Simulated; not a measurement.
# Si on a Ti(100) slab cut from the P6/mmm phase: a line through a two-coordinate scan, part 3 of 4

How does the energy of Si on a Ti(100) slab cut from the P6/mmm phase (6 atoms of substrate and one adsorbate in a 1 × 1 cell) vary with position of Si7 along the second surface vector, from above Ti6, at position of Si7 along the first surface vector, from above Ti6 = 0.167?

DFT PBE, scalar-relativistic, plane waves, PAW.

### Step 7. Grid point (1/6, 4/10) of the map's two axes

input.yaml

```yaml
crystal:
  lattice:
    - [2.8319727849, 0.0, 0.0]
    - [0.0, 4.5793473376, 0.0]
    - [0.0, 0.0, 22.0506931396]
  atoms:
    - { symbol: Ti, position: [0.5, 0.0, 0.1814001934] }
    - { symbol: Ti, position: [0.0, 0.5, 0.2413504045] }
    - { symbol: Ti, position: [0.5, 0.0, 0.3013006156] }
    - { symbol: Ti, position: [0.5, 0.5, 0.3625816749] }
    - { symbol: Ti, position: [0.0, 0.0, 0.4208168374] }
    - { symbol: Ti, position: [0.5, 0.5, 0.478474444] }
    - { symbol: Si, position: [0.6666666667, 0.9, 0.5446855146] }
basis:
  ecutwfc: 420
kpoints:
  mp_grid: { grid: [9, 6, 1] }
hamiltonian:
  xc: pbe
  pseudopotentials: { kind: paw, paw: { folder: soft_1 } }
scf:
  occupations: { method: gaussian, width: 0.1 }
output:
  forces: true
  eigenvalues: true
relax:
  adjacent_minimum: "off"
  f_tol: 0.025
  max_steps: 16
  constraints: [{ sites: [0, 1, 2, 3, 4, 5] }, { sites: [6], fix: xy }]
efield:
  axis: 3
  dipole_correction: true
  ramp_width: 0.04
```

Started as:

```
dft run input.yaml --threads 2 --pin off --max-ram 6144MiB --backend cpu --events-out ev --progress --plain --runs-dir out
```

Log:

```text
[... 67 lines left out ...]
SCF 4 converged in 3 iterations: F = -15630.727269 eV  dr2 = 1.80e-8
relax step   4: F+E_penalty+E_count = -15630.72726900 eV  Δ(F+E_penalty+E_count) = -1.480e-7 eV  max|allowed force component| = 1.331e-2 eV/Å  Δτ_max = 0.0000 Å  (3 SCF iters, accepted)
SCF converged after 3 iterations
Free energy (F): -15630.727269 eV
Harris-Foulkes:  -15630.727269 eV  (|F-HF|=2.14e-9)
Internal energy: -15630.672048 eV  (E = F + TS)
E sigma→0 (E₀):  -15630.699658 eV
Entropy (-TS):   -0.055221 eV (-7.889 meV/atom)
Fermi energy:    2.954601 eV
Dipole field:    D = -0.070333 V/Å  (p = -0.111151 e·Å, saw-weighted, corrected)
Work function:   Φ+ = 4.9305 eV   Φ− = 3.3795 eV
Levels:          The Fermi level and band energies are counted from a zero that moves with the ramp; work functions are not
--- Per-component energies (eV) ---
  E_band       = -1695.912701
  E_kinetic    = 1722.626261
  E_local      = -61961.468378  (includes V_loc(G=0)·N_el)
  E_nonlocal   = 388.038539
  E_hartree    = 30059.004623
  E_xc         = -749.490804
  E_vxc        = -915.043316  (∫ρ·V_xc dr)
  E_paw        = -6764.855806  (= ΣΔE_a)
  E_vpaw       = -1045.583301  (= ΣTr[D̂ρ^β])
  E_aug_tail   = -0.000431  (compensation charges beyond the density's cutoff)
  E_efield     = 0.003909  (sawtooth field / dipole correction)
  E_vefield    = -2.492288  (∫n·V_field dr)
  E_ewald      = 21675.470039
  E_smearing   = -0.055221  (= −TS)
  E_closure    = 0.000000  (closes the sum)
  Σ components = -15630.727269   (vs F -15630.727269, Δ=0.00e0)
--- Forces (eV/Å), atoms counted from 1 ---
  atom   1  Ti     0.00407642     0.01536094     0.34259685
  atom   2  Ti     0.00350972     0.00240603     0.04886311
  atom   3  Ti     0.01302454    -0.05556088    -0.34388058
  atom   4  Ti    -0.02668211    -0.01813061    -0.34134094
  atom   5  Ti     0.16330576    -0.39982921     0.32198555
  atom   6  Ti    -1.01604129    -1.92958532    -0.04148149
  atom   7  Si     0.85879647     2.38532591     0.01330828
  max |Σ_I F_I| component: 5.08e-5 eV/Å
--- Band table (eV; the first three rows and the last of 28) ---
  k-point 0: bands = ["-53.9699", "-53.8794", "-53.8572", "-53.6808", "-53.6069", "-53.4853", "-30.4661", "-30.3594", "-30.2886", "-30.2644", "-30.2008", "-30.1368", "-30.1038", "-29.9609", "-29.8965", "-29.8617", "-29.8410", "-29.8135", "-29.7718", "-29.6669", "-29.6631", "-29.6036", "-29.5786", "-29.5340", "-5.6153", "-2.5034", "-1.1377", "0.2429", "0.6150", "1.0014", "1.3104", "1.4697", "1.8254", "2.1804", "2.2513", "2.4682", "2.7438", "2.8779", "3.1495", "3.1784", "3.2777", "3.4947", "3.7691", "3.9787", "4.1142", "4.3674"]
[... 3 lines left out ...]
--- Relaxed structure (4 steps of the walk, 4 accepted, 0 SCFs on fresh bases) ---
  F+E_penalty+E_count = -15630.72726900 eV   max|allowed force component| = 1.331e-2 eV/Å
  atoms:
    - { symbol: Ti, position: [0.49999999999999994, 0.0, 0.18140019339999994] }
    - { symbol: Ti, position: [0.0, 0.4999999999999999, 0.24135040449999995] }
    - { symbol: Ti, position: [0.49999999999999994, 0.0, 0.30130061559999993] }
    - { symbol: Ti, position: [0.49999999999999994, 0.4999999999999999, 0.36258167489999993] }
    - { symbol: Ti, position: [0.0, 0.0, 0.4208168373999999] }
    - { symbol: Ti, position: [0.49999999999999994, 0.4999999999999999, 0.47847444399999994] }
    - { symbol: Si, position: [0.6666666667, 0.8999999999999998, 0.5370307735954541] }
```

Run time: 2.3 min. Hardware: 2 threads of Arm Neoverse N1, shared host; peak memory 0.63 GiB.

The relaxation lowered the energy by 0.052 eV over 4 steps; the largest move was 0.17 Å.

Read from this run: work function 4.93 eV (top face), 3.38 eV (bottom face); dipole along +c -0.111 e·Å per cell.

(Part 3 of 4 ends here.)
